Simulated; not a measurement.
# Gd2HAu6: what a guessed cell relaxes into

The task: take a trial cell of Gd2HAu6 to zero force and stress.

Computed with an electronic-structure code (DFT PBE, scalar-relativistic, plane waves, PAW, unless a step's input says otherwise).

## Step 1: The system as given

The structure is cubic, space group Fm-3m (No. 225). Conventional cell: a = 8.409 Å, b = 8.409 Å, c = 8.409 Å, α = 90.00°, β = 90.00°, γ = 90.00°. Gd (site symmetry -43m) is surrounded by 12 Au at 2.97 Å. Around H (site symmetry m-3m) lie 6 Au at 2.04 Å. Au (site symmetry 4mm) is surrounded by 1 H at 2.04 Å.

Coordinates:

```
Gd H Au
1.0
     0.00000    4.20445    4.20445
     4.20445    0.00000    4.20445
     4.20445    4.20445    0.00000
Gd H Au
2 1 6
Direct
  0.25000 0.25000 0.25000
  0.75000 0.75000 0.75000
  0.00000 0.00000 0.00000
  0.75703 0.24297 0.75703
  0.24297 0.24297 0.75703
  0.75703 0.75703 0.24297
  0.24297 0.75703 0.24297
  0.24297 0.75703 0.75703
  0.75703 0.24297 0.24297
```

A structure generator made this guess: species swapped into a database cell of Mg2FeH6 (Fm-3m, No. 225), with Gd on the Mg sites, H on the Fe sites and Au on the H sites. Its size is a rough estimate.

## Step 2: Probe: one point on a coarse mesh

Contents of input.yaml:

```yaml
crystal:
  lattice:
    - [0.0, 4.204451, 4.204451]
    - [4.204451, 0.0, 4.204451]
    - [4.204451, 4.204451, 0.0]
  atoms:
    - { symbol: Gd, position: [0.25, 0.25, 0.25], spin: 7.0 }
    - { symbol: Gd, position: [0.75, 0.75, 0.75], spin: 7.0 }
    - { symbol: H, position: [0.0, 0.0, 0.0] }
    - { symbol: Au, position: [0.75702596, 0.24297404, 0.75702596] }
    - { symbol: Au, position: [0.24297404, 0.24297404, 0.75702596] }
    - { symbol: Au, position: [0.75702596, 0.75702596, 0.24297404] }
    - { symbol: Au, position: [0.24297404, 0.75702596, 0.24297404] }
    - { symbol: Au, position: [0.24297404, 0.75702596, 0.75702596] }
    - { symbol: Au, position: [0.75702596, 0.24297404, 0.24297404] }
basis:
  ecutwfc: 420
kpoints:
  mp_grid: { grid: [4, 4, 4] }
hamiltonian:
  xc: pbe
scf:
  occupations: { method: gaussian, width: 0.1 }
  lower_state_search: "off"
output:
  forces: true
  stress: true
  eigenvalues: true
  populations: true
magnetization:
  spin_polarized: true
```

Started as:

```sh
$ dft run input.yaml --threads 1 --pin off --max-ram 2048MiB --backend cpu --events-out ev --progress --plain --runs-dir out
```

What it wrote, shortened:

```text
Warning: RAYON_NUM_THREADS=1 ignored (pool sized by the plan → 1); use --threads N
Gd: projections on atomic orbitals take those of the free atom [Kr 4d10] 4f7 5s2 5p6 5d1 6s2, of charge +0.00 (hamiltonian.pseudopotentials.projection_atoms); the dataset's partial waves leave at most 2.5e-4 of an orbital's norm unspanned inside its sphere
[...]
Pseudopotentials: kind: paw
Pseudopotential: Gd, paw, valence charge 18, recommended cutoff 420 eV (normal), Gd.paw
Pseudopotential: H, paw, valence charge 1, recommended cutoff 420 eV (normal), H.paw
Pseudopotential: Au, paw, valence charge 19, recommended cutoff 420 eV (normal), Au.paw
Functional definition: PBE
[...]
Crystal: 9 atoms, lattice volume = 148.648 Å³
Basis set: ecut = 420 eV, 2891 PW (Γ), exchange–correlation on 80×80×80 points (8 copies of the dense FFT grid, shifted against one another)
Bands: 99, of which v1, the nominal top of the filled ones, is band 76 counted from 1 (75 counted from 0)
Symmetry: 48 space group operations
Space group: Fm-3m (ITA 225), of the structure as read, at distance tolerance 5.3e-5 Å
Magnetic group: BNS 225.116 (UNI 1618), of the structure as read, at distance tolerance 5.3e-5 Å
k-points: 8 of 64
[...]
Starting moments: Σ|m| = 14 μB on 2 of 9 sites
[...]
SCF converged after 18 iterations
Magnetization: 14.2779 μB (82.6389 up, 68.3611 down)
Absolute magnetization: 14.3067 μB (∫|ρ↑−ρ↓|, with the PAW one-centre terms)
Spin contamination: 0.0747 ħ² per cell (⟨S²⟩ above its minimum at these occupations)
[...]
Free energy (F): -97577.604475 eV
[...]
E sigma→0 (E₀):  -97577.587770 eV
Entropy (-TS):   -0.033410 eV (-3.712 meV/atom)
Fermi energy:    20.613844 eV
[...]
--- Forces (eV/Å), atoms counted from 1 ---
  atom   1  Gd     0.00000000    -0.00000000    -0.00000000
  atom   2  Gd    -0.00000000    -0.00000000     0.00000000
  atom   3  H     -0.00000000    -0.00000000    -0.00000000
  atom   4  Au    -0.00000000    -1.23450709    -0.00000000
  atom   5  Au     0.00000000    -0.00000000     1.23450709
  atom   6  Au     0.00000000    -0.00000000    -1.23450709
  atom   7  Au     0.00000000     1.23450709    -0.00000000
  atom   8  Au    -1.23450709     0.00000000     0.00000000
[...]
--- Stress (GPa, compression-positive) ---
       22.597698       0.000000      -0.000000
       -0.000000      22.597698       0.000000
       -0.000000       0.000000      22.597698
  P = ⅓ Tr σ = 22.5977 GPa (225.977 kbar)
--- Band table (eV; the first three rows and the last of 16) ---
[...]
--- Löwdin populations: 9 sites ---
  site symbol       q [e]    m [muB]
     0     Gd     18.3872     7.0794
     1     Gd     18.3872     7.0794
     2      H      1.0290    -0.0032
     3     Au     18.7031     0.0092
     4     Au     18.7031     0.0092
     5     Au     18.7031     0.0092
     6     Au     18.7031     0.0092
     7     Au     18.7031     0.0092
     8     Au     18.7031     0.0092
  spilling = 0.006475 (of n_electrons = 151.000000)
```

Wall time 26 s (1 thread of Arm Neoverse V2, shared host); peak memory 0.56 GiB.

Site by site:

| atom | moment in the atom's sphere (μB) | Löwdin electrons |
| --- | --- | --- |
| Gd1 | 6.93 | 18.39 |
| Gd2 | 6.93 | 18.39 |
| H3 | 0.00 | 1.03 |
| Au4 | 0.01 | 18.70 |
| Au5 | 0.01 | 18.70 |
| Au6 | 0.01 | 18.70 |
| Au7 | 0.01 | 18.70 |
| Au8 | 0.01 | 18.70 |
| Au9 | 0.01 | 18.70 |

The Löwdin counts miss 0.98 of the 151 electrons, which the atomic orbitals do not span, so they are no charges.

From the probe: pressure 22.6 GPa, largest force 1.23 eV/Å, gap on this mesh none (metal). A cheap, loose relaxation comes first.

## Step 3: Coarse relaxation

input.yaml, as its differences from that of step 2:

```diff
@@ -31 +31,6 @@
   spin_polarized: true
+relax:
+  adjacent_minimum: "off"
+  f_tol: 0.04
+  max_steps: 70
+  cell: { stress_tol: 0.4 }
```

Started as:

```sh
$ dft run input.yaml --threads 1 --pin off --max-ram 2048MiB --backend cpu --events-out ev --progress --plain --runs-dir out
```

What it wrote:

```text
Warning: RAYON_NUM_THREADS=1 ignored (pool sized by the plan → 1); use --threads N
Gd: projections on atomic orbitals take those of the free atom [Kr 4d10] 4f7 5s2 5p6 5d1 6s2, of charge +0.00 (hamiltonian.pseudopotentials.projection_atoms); the dataset's partial waves leave at most 2.5e-4 of an orbital's norm unspanned inside its sphere
Engine: dft, aarch64-unknown-linux-gnu
[... 5 set-up lines as earlier in the session ...]
  parameter kappa = 0.804
  parameter beta = 0.06672455060314922
  exchange = pbe_x(kappa = kappa, mu = beta*pi^2/3)
  correlation = pbe_c(beta = beta)
Crystal: 9 atoms, lattice volume = 148.648 Å³
Basis set: ecut = 420 eV, 2891 PW (Γ), exchange–correlation on 80×80×80 points (8 copies of the dense FFT grid, shifted against one another)
Bands: 99, of which v1, the nominal top of the filled ones, is band 76 counted from 1 (75 counted from 0)
[... 2 set-up lines as earlier in the session ...]
Magnetic group: BNS 225.116 (UNI 1618), of the structure as read, at distance tolerance 5.3e-5 Å
k-points: 8 of 64
Non-local potential: Gd, projectors of the file, l = 0: 3, l = 1: 2, l = 2: 2, l = 3: 3
Non-local potential: H, projectors of the file, l = 0: 2, l = 1: 1
Non-local potential: Au, projectors of the file, l = 0: 3, l = 1: 2, l = 2: 2, l = 3: 1
PAW form: soft (Blöchl's): semilocal exchange-correlation on the pseudo side does not see the compensation charge
PAW one-centre angular grid: Gd, 590 points (default); XC on 64 Gauss nodes
PAW one-centre angular grid: H, 110 points (default); XC on 64 Gauss nodes
PAW one-centre angular grid: Au, 590 points (default); XC on 64 Gauss nodes
Initial density: superposition of atomic densities (chi_scale 0.1, normalization cell, long waves kept (reshape's long-wave potential 0.00 eV rms))
Starting moments: Σ|m| = 14 μB on 2 of 9 sites
Initial wavefunctions: pseudopotential atomic-orbital guess
Functional: x = pbe(κ = 0.804, μ = 0.2195149727645171), c = pbe(β = 0.06672455060314922)
SCF iter   1: F=—  HF=-97641.849858 eV  |F-HF|=—  |Δ(HF+E_count)|=         —  Δρ=5.72e-1 (↑2.43e-1 ↓5.72e-1)  dr2=1.37e3  dr2_m=5.19e1  M=2.005 μB ∫|m|=2.496 μB  β_m=0.02  ethr=3.10e-3  ⟨swp⟩=5.2  Hψ=5399  notcnv=0  defer=10
Mixer restart at iter 1: flushing history
preconditioner: auto → Kerker (q_TF=auto, 2.735 Å⁻¹)  [metal: Δε(μ)=0.011 eV  Ē_g=9.595 eV  σ=0.100 eV  W_gap=0.06  n_scr=58 (ndim 8)  ℏωp=30.3 eV  f_vac=0.000  D(μ)=11.01/eV (n_scr^D=136)]
spin=Collinear: Kerker preconditioning applied to the charge; magnetization (m = ρ↑ − ρ↓) channel mixes plain (no charge-response kernel on spin).
SCF iter   2: F=—  HF=-97613.506769 eV  |F-HF|=—  |Δ(HF+E_count)|=    2.83e1  Δρ=5.26e-1 (↑2.25e-1 ↓5.26e-1)  dr2=1.18e3  dr2_m=4.33e1  M=2.612 μB ∫|m|=2.703 μB  β_m=0.03  ethr=3.10e-3  ⟨swp⟩=2.1  Hψ=2602  notcnv=0  defer=196
Mixer restart at iter 2: flushing history
SCF iter   3: F=—  HF=-97593.467336 eV  |F-HF|=—  |Δ(HF+E_count)|=    2.00e1  Δρ=2.04e-1 (↑1.88e-1 ↓2.04e-1)  dr2=3.60e2  dr2_m=4.43e0  M=7.709 μB ∫|m|=8.255 μB  β_m=0.06  ethr=3.10e-3  ⟨swp⟩=2.6  Hψ=2402  notcnv=0  defer=194
Mixer restart at iter 3: flushing history
SCF iter   4: F=—  HF=-97585.135303 eV  |F-HF|=—  |Δ(HF+E_count)|=    8.33e0  Δρ=1.85e-1 (↑1.52e-1 ↓1.85e-1)  dr2=5.62e1  dr2_m=3.15e1  M=15.124 μB ∫|m|=15.198 μB  β_m=0.19  ethr=3.10e-3  ⟨swp⟩=2.8  Hψ=2291  notcnv=0  defer=189
Mixer restart at iter 4: flushing history
SCF iter   5: F=—  HF=-97582.490492 eV  |F-HF|=—  |Δ(HF+E_count)|=    2.64e0  Δρ=1.41e-1 (↑1.29e-1 ↓1.41e-1)  dr2=5.12e1  dr2_m=1.87e1  M=14.365 μB ∫|m|=14.445 μB  β_m=1.00  ethr=3.10e-3  ⟨swp⟩=2.8  Hψ=2011  notcnv=0  defer=130
SCF iter   6: F=—  HF=-97572.286642 eV  |F-HF|=—  |Δ(HF+E_count)|=    1.02e1  Δρ=8.65e-2 (↑3.03e-2 ↓8.65e-2)  dr2=1.34e1  dr2_m=1.24e0  M=14.471 μB ∫|m|=14.546 μB  β_m=0.48  ethr=3.10e-3  ⟨swp⟩=4.1  Hψ=3609  notcnv=0  defer=118
Mixer restart at iter 6: flushing history
SCF iter   7: F=—  HF=-97570.628175 eV  |F-HF|=—  |Δ(HF+E_count)|=    1.66e0  Δρ=6.17e-2 (↑1.52e-2 ↓6.17e-2)  dr2=5.09e0  dr2_m=9.86e-1  M=14.580 μB ∫|m|=14.645 μB  β_m=0.20  ethr=3.10e-3  ⟨swp⟩=3.2  Hψ=2861  notcnv=0  defer=159
Mixer restart at iter 7: flushing history
spin-set hold released at iteration 7 (site moments contracting): the magnetisation degrees of freedom join the quasi-Newton model from the next iteration; the mixer history was flushed
SCF iter   8: F=—  HF=-97572.690159 eV  |F-HF|=—  |Δ(HF+E_count)|=    2.06e0  Δρ=3.76e-2 (↑1.14e-2 ↓3.76e-2)  dr2=1.73e0  dr2_m=5.21e-1  M=14.285 μB ∫|m|=14.347 μB  β_m=0.30  ethr=3.10e-3  ⟨swp⟩=2.6  Hψ=2526  notcnv=0  defer=159
SCF iter   9: F=—  HF=-97577.169788 eV  |F-HF|=—  |Δ(HF+E_count)|=    4.48e0  Δρ=2.11e-2 (↑4.95e-3 ↓2.11e-2)  dr2=5.16e-1  dr2_m=1.54e-1  M=14.386 μB ∫|m|=14.424 μB  β_m=0.36  ethr=1.14e-3  ⟨swp⟩=2.5  Hψ=2864  notcnv=0  defer=154
SCF iter  10: F=—  HF=-97577.651720 eV  |F-HF|=—  |Δ(HF+E_count)|=   4.82e-1  Δρ=6.85e-3 (↑3.82e-3 ↓6.85e-3)  dr2=1.78e-1  dr2_m=5.83e-3  M=14.396 μB ∫|m|=14.423 μB  β_m=0.56  ethr=3.42e-4  ⟨swp⟩=2.2  Hψ=2771  notcnv=0  defer=152
SCF iter  11: F=—  HF=-97577.608554 eV  |F-HF|=—  |Δ(HF+E_count)|=   4.32e-2  Δρ=2.27e-3 (↑1.24e-3 ↓2.27e-3)  dr2=2.17e-2  dr2_m=4.89e-4  M=14.347 μB ∫|m|=14.373 μB  β_m=0.69  ethr=1.18e-4  ⟨swp⟩=2.0  Hψ=2475  notcnv=0  defer=152
SCF iter  12: F=—  HF=-97577.603666 eV  |F-HF|=—  |Δ(HF+E_count)|=   4.89e-3  Δρ=1.42e-3 (↑5.54e-4 ↓1.42e-3)  dr2=4.44e-3  dr2_m=7.45e-4  M=14.285 μB ∫|m|=14.310 μB  β_m=0.85  ethr=1.44e-5  ⟨swp⟩=2.0  Hψ=2554  notcnv=0  defer=152
SCF iter  13: F=—  HF=-97577.604683 eV  |F-HF|=—  |Δ(HF+E_count)|=   1.02e-3  Δρ=4.07e-4 (↑3.20e-4 ↓4.07e-4)  dr2=1.32e-3  dr2_m=7.10e-6  M=14.274 μB ∫|m|=14.298 μB  β_m=0.91  ethr=2.94e-6  ⟨swp⟩=2.0  Hψ=2219  notcnv=0  defer=152
SCF iter  14: F=—  HF=-97577.604494 eV  |F-HF|=—  |Δ(HF+E_count)|=   1.90e-4  Δρ=1.54e-4 (↑1.16e-4 ↓1.54e-4)  dr2=8.41e-5  dr2_m=1.58e-5  M=14.277 μB ∫|m|=14.300 μB  β_m=0.96  ethr=8.74e-7  ⟨swp⟩=2.0  Hψ=2341  notcnv=0  defer=152
SCF iter  15: F=—  HF=-97577.604476 eV  |F-HF|=—  |Δ(HF+E_count)|=   1.72e-5  Δρ=3.08e-5 (↑2.98e-5 ↓3.08e-5)  dr2=8.91e-6  dr2_m=6.09e-8  M=14.277 μB ∫|m|=14.301 μB  β_m=0.98  ethr=5.57e-8  ⟨swp⟩=2.0  Hψ=2319  notcnv=0  defer=152
SCF iter  16: F=—  HF=-97577.604475 eV  |F-HF|=—  |Δ(HF+E_count)|=   1.14e-6  Δρ=1.05e-5 (↑8.75e-6 ↓1.05e-5)  dr2=9.88e-7  dr2_m=5.81e-9  M=14.277 μB ∫|m|=14.301 μB  β_m=0.99  ethr=5.90e-9  ⟨swp⟩=2.0  Hψ=2304  notcnv=0  defer=152
SCF iter  17: F=—  HF=-97577.604475 eV  |F-HF|=—  |Δ(HF+E_count)|=   1.50e-7  Δρ=4.28e-6 (↑4.23e-6 ↓4.28e-6)  dr2=1.58e-7  dr2_m=8.26e-10  M=14.278 μB ∫|m|=14.301 μB  β_m=0.86  ethr=6.54e-10  ⟨swp⟩=2.0  Hψ=2475  notcnv=0  defer=152
SCF iter  18: F=-97577.604475 eV  HF=-97577.604475 eV  |F-HF|=6.00e-9  |Δ(HF+E_count)|=   4.77e-8  Δρ=2.20e-6 (↑1.18e-6 ↓2.20e-6)  dr2=1.64e-8  dr2_m=1.31e-9  M=14.278 μB ∫|m|=14.301 μB  ethr=6.62e-11  ⟨swp⟩=11.8  Hψ=7160  notcnv=0
SCF 1 converged in 18 iterations: F = -97577.604475 eV  dr2 = 1.64e-8
relax step   1: F+E_penalty+E_count = -97577.60447510 eV  Δ(F+E_penalty+E_count) = +0.000e0 eV  max|allowed force component| = 1.235e0 eV/Å  Δτ_max = 0.0000 Å  P = +22.598 GPa  Ω = 148.648 Å³  (18 SCF iters, dr2 threshold 1.00e-7 eV, accepted)
[... 19 lines left out ...]
relax step   2: F+E_penalty+E_count = -97579.25283554 eV  Δ(F+E_penalty+E_count) = -1.648e0 eV  max|allowed force component| = 1.662e-1 eV/Å  Δτ_max = 0.0553 Å  P = +0.645 GPa  Ω = 171.957 Å³  energy of the carried Pulay correction = -9.321e-3 eV  (10 SCF iters, dr2 threshold 9.00e-7 eV, accepted)
[... 13 lines left out ...]
relax step   3: F+E_penalty+E_count = -97579.26616245 eV  Δ(F+E_penalty+E_count) = -1.333e-2 eV  max|allowed force component| = 6.254e-2 eV/Å  Δτ_max = 0.0172 Å  P = +0.308 GPa  Ω = 172.335 Å³  energy of the carried Pulay correction = -9.461e-3 eV  (8 SCF iters, dr2 threshold 9.00e-7 eV, accepted)
[... 13 lines left out ...]
relax step   4: F+E_penalty+E_count = -97579.26846447 eV  Δ(F+E_penalty+E_count) = -2.302e-3 eV  max|allowed force component| = 5.587e-4 eV/Å  Δτ_max = 0.0104 Å  P = -0.043 GPa  Ω = 172.893 Å³  energy of the carried Pulay correction = -9.667e-3 eV  (8 SCF iters, dr2 threshold 2.44e-7 eV, accepted)
[... 14 lines left out ...]
relax step   5: F+E_penalty+E_count = -97579.27919653 eV  Δ(F+E_penalty+E_count) = -1.073e-2 eV  max|allowed force component| = 6.486e-4 eV/Å  Δτ_max = 0.0000 Å  P = +0.009 GPa  Ω = 172.893 Å³  stress off target by 8.88e-3 GPa  SCF on the basis re-selected at this cell (its energy is not comparable with the rows above)  (8 SCF iters)
basis re-selected at this cell: Δ(F+E_penalty+E_count) = -1.073e-2 eV, ΔP = +0.052 GPa vs the last step (what re-selecting the basis moved, of the pressure what is left beyond the Pulay correction that the steps carried, after the strain that the cell walked since its last selection, with what the two solves' SCF thresholds leave and, on support functions, any second-order correction that the steps lacked; it is no measure of the basis error at this ecutwfc). The dense FFT grid was sized anew with the basis: this SCF ran on 45×45×45 points, the steps before it on 40×40×40, so part of this shift can come from that change (see relax.cell in the input reference). This SCF's stress stands 8.88e-3 GPa from its target on what of the cell is left free (relax.cell.stress_tol is 4.00e-1 GPa) and its largest allowed force component is 6.49e-4 eV/Å (relax.f_tol is 4.00e-2 eV/Å): within both
SCF converged after 8 iterations
Magnetization: 14.1961 μB (82.5980 up, 68.4020 down)
Absolute magnetization: 14.2438 μB (∫|ρ↑−ρ↓|, with the PAW one-centre terms)
Spin contamination: 0.0987 ħ² per cell (⟨S²⟩ above its minimum at these occupations)
Per-site moments (μB) at R_I (Å): [(6.930373263497432, 1.2897507564961184), (6.930373263497426, 1.289750756496118), (-0.003103946845423829, 0.9223138890578777), (0.005138871941280608, 0.9223138890578785), (0.0051388719412796945, 0.9223138890578777), (0.0051388719412801655, 0.9223138890578785), (0.005138871941280473, 0.9223138890578779), (0.005138871941280752, 0.9223138890578785), (0.005138871941281913, 0.9223138890578779)]
Free energy (F): -97579.279197 eV
Harris-Foulkes:  -97579.279197 eV  (|F-HF|=2.95e-9)
Internal energy: -97579.242256 eV  (E = F + TS)
E sigma→0 (E₀):  -97579.260726 eV
Entropy (-TS):   -0.036940 eV (-4.104 meV/atom)
Fermi energy:    17.024148 eV
--- Per-component energies (eV) ---
  E_band       = -1561.915006
  E_kinetic    = 4441.212138
  E_local      = -15497.834663  (includes V_loc(G=0)·N_el)
  E_nonlocal   = 1022.447970
  E_hartree    = 6511.415781
  E_xc         = -1843.718856
  E_vxc        = -2168.825159  (∫ρ·V_xc dr)
  E_paw        = -71140.477586  (= ΣΔE_a)
  E_vpaw       = -2381.748412  (= ΣTr[D̂ρ^β])
  E_aug_tail   = 0.007451  (compensation charges beyond the density's cutoff)
  E_ewald      = -21072.294490
  E_smearing   = -0.036940  (= −TS)
  E_closure    = -0.000000  (closes the sum)
  Σ components = -97579.279197   (vs F -97579.279197, Δ=0.00e0)
--- Forces (eV/Å), atoms counted from 1 ---
  atom   1  Gd    -0.00000000    -0.00000000    -0.00000000
  atom   2  Gd     0.00000000     0.00000000     0.00000000
  atom   3  H     -0.00000000     0.00000000     0.00000000
  atom   4  Au    -0.00000000    -0.00064859    -0.00000000
  atom   5  Au     0.00000000    -0.00000000     0.00064859
  atom   6  Au     0.00000000     0.00000000    -0.00064859
  atom   7  Au     0.00000000     0.00064859     0.00000000
  atom   8  Au    -0.00064859    -0.00000000    -0.00000000
  atom   9  Au     0.00064859     0.00000000     0.00000000
  max |Σ_I F_I| component: 1.72e-17 eV/Å
--- Stress (GPa, compression-positive) ---
        0.008876      -0.000000       0.000000
       -0.000000       0.008876      -0.000000
        0.000000      -0.000000       0.008876
  P = ⅓ Tr σ = 0.0089 GPa (0.089 kbar)
--- Band table (eV; the first three rows and the last of 16) ---
  k-point 0 ↑: bands = ["-88.6632", "-88.6610", "-88.6610", "-88.6610", "-88.6600", "-88.6600", "-40.1457", "-40.1457", "-40.1457", "-40.1328", "-40.1328", "-40.1328", "-40.1186", "-40.1186", "-40.1186", "-40.0989", "-40.0989", "-40.0989", "-40.0707", "-40.0168", "-40.0168", "-40.0168", "-40.0010", "-40.0010", "-28.3503", "-28.3465", "-5.8225", "-5.8225", "-5.8225", "-5.7812", "-5.7812", "-5.7812", "8.0249", "10.3063", "10.6873", "10.6873", "10.6873", "10.9535", "10.9535", "11.1616", "11.2392", "11.2392", "11.2392", "12.2576", "12.2963", "12.2989", "12.2989", "12.2989", "12.3016", "12.3016", "12.3016", "12.3022", "12.3022", "12.3022", "12.3184", "12.3184", "12.3184", "12.3225", "12.3225", "12.3225", "12.7551", "12.7551", "12.7551", "12.7776", "12.7776", "12.7776", "13.0210", "13.0210", "13.6515", "13.6515", "13.9686", "14.1105", "14.2176", "14.2176", "14.2176", "14.4803", "14.4803", "14.4803", "16.4529", "16.4529", "16.4529", "16.9970", "16.9970", "16.9970", "17.8421", "17.8421", "18.2484", "18.2484", "18.2484", "20.7793", "20.7793", "20.9325", "20.9325", "20.9325", "22.1549", "23.1077", "23.1077", "23.1432", "23.1432"]
[... 3 lines left out ...]
--- Relaxed structure (4 steps of the walk, 4 accepted, 1 SCFs on fresh bases) ---
  F+E_penalty+E_count = -97579.27919653 eV   max|allowed force component| = 6.486e-4 eV/Å   (the final SCF, on the basis selected at the relaxed cell)
  cell:  # Å, volume = 172.8934 Å³
    - [1.7594956611642285e-33, 4.421634572181193, 4.421634572181193]
    - [4.421634572181193, 2.452147730281302e-34, 4.421634572181193]
    - [4.421634572181193, 4.421634572181193, 4.77691128083949e-36]
  atoms:
    - { symbol: Gd, position: [0.25, 0.25, 0.25] }
    - { symbol: Gd, position: [0.7500000000000001, 0.7500000000000001, 0.7500000000000001] }
    - { symbol: H, position: [-8.251842991994979e-19, -9.168714435549617e-20, 4.58435721777498e-19] }
    - { symbol: Au, position: [0.7471622290555828, 0.2528377709444172, 0.7471622290555828] }
    - { symbol: Au, position: [0.25283777094441706, 0.25283777094441706, 0.7471622290555829] }
    - { symbol: Au, position: [0.7471622290555828, 0.7471622290555828, 0.2528377709444172] }
    - { symbol: Au, position: [0.25283777094441706, 0.7471622290555829, 0.25283777094441706] }
    - { symbol: Au, position: [0.2528377709444172, 0.7471622290555828, 0.7471622290555828] }
    - { symbol: Au, position: [0.7471622290555829, 0.25283777094441706, 0.25283777094441706] }
--- Löwdin populations: 9 sites ---
  site symbol       q [e]    m [muB]
     0     Gd     18.0951     7.0695
     1     Gd     18.0951     7.0695
     2      H      1.0359    -0.0056
     3     Au     18.8148     0.0018
     4     Au     18.8148     0.0018
     5     Au     18.8148     0.0018
     6     Au     18.8148     0.0018
     7     Au     18.8148     0.0018
     8     Au     18.8148     0.0018
  spilling = 0.005863 (of n_electrons = 151.000000)
```

It took 95 s on 1 thread of Arm Neoverse V2, shared host; peak memory 0.63 GiB.

Relaxation path:

```csv
step,energy from step 1 (eV/cell),largest force component (eV/Å),pressure (GPa),volume (Å³)
1,0.0000,1.2345,22.60,148.65
2,-1.6484,0.1662,0.64,171.96
3,-1.6617,0.0625,0.31,172.34
4,-1.6640,0.0006,-0.04,172.89
5,-1.6747,0.0006,0.01,172.89
```

Step 1 is the start. Step 5 repeats the geometry before it on a plane-wave basis chosen anew for that cell, so its energy need not be comparable with the rows above.

Lengths and angles in the start's conventional setting:

|  | before | after | change |
| --- | --- | --- | --- |
| a (Å) | 8.409 | 8.843 | +5.2 % |
| b (Å) | 8.409 | 8.843 | +5.2 % |
| c (Å) | 8.409 | 8.843 | +5.2 % |
| volume (Å³/atom) | 16.52 | 19.21 | +16.3 % |
| shortest distance (Å) | 2.043 | 2.236 | +9.4 % |
| space group (0.01 Å) | Fm-3m | Fm-3m | same |

Forces and stress were held to the start's 48 operations: a distortion of lower symmetry was not tested.

Per atom:

| atom | moment in the atom's sphere (μB) | Löwdin electrons |
| --- | --- | --- |
| Gd1 | 6.93 | 18.10 |
| Gd2 | 6.93 | 18.10 |
| H3 | 0.00 | 1.04 |
| Au4 | 0.01 | 18.81 |
| Au5 | 0.01 | 18.81 |
| Au6 | 0.01 | 18.81 |
| Au7 | 0.01 | 18.81 |
| Au8 | 0.01 | 18.81 |
| Au9 | 0.01 | 18.81 |

The Löwdin counts miss 0.89 of the 151 electrons, which the atomic orbitals do not span, so they are no charges.

(Continued in part 2 of 2.)
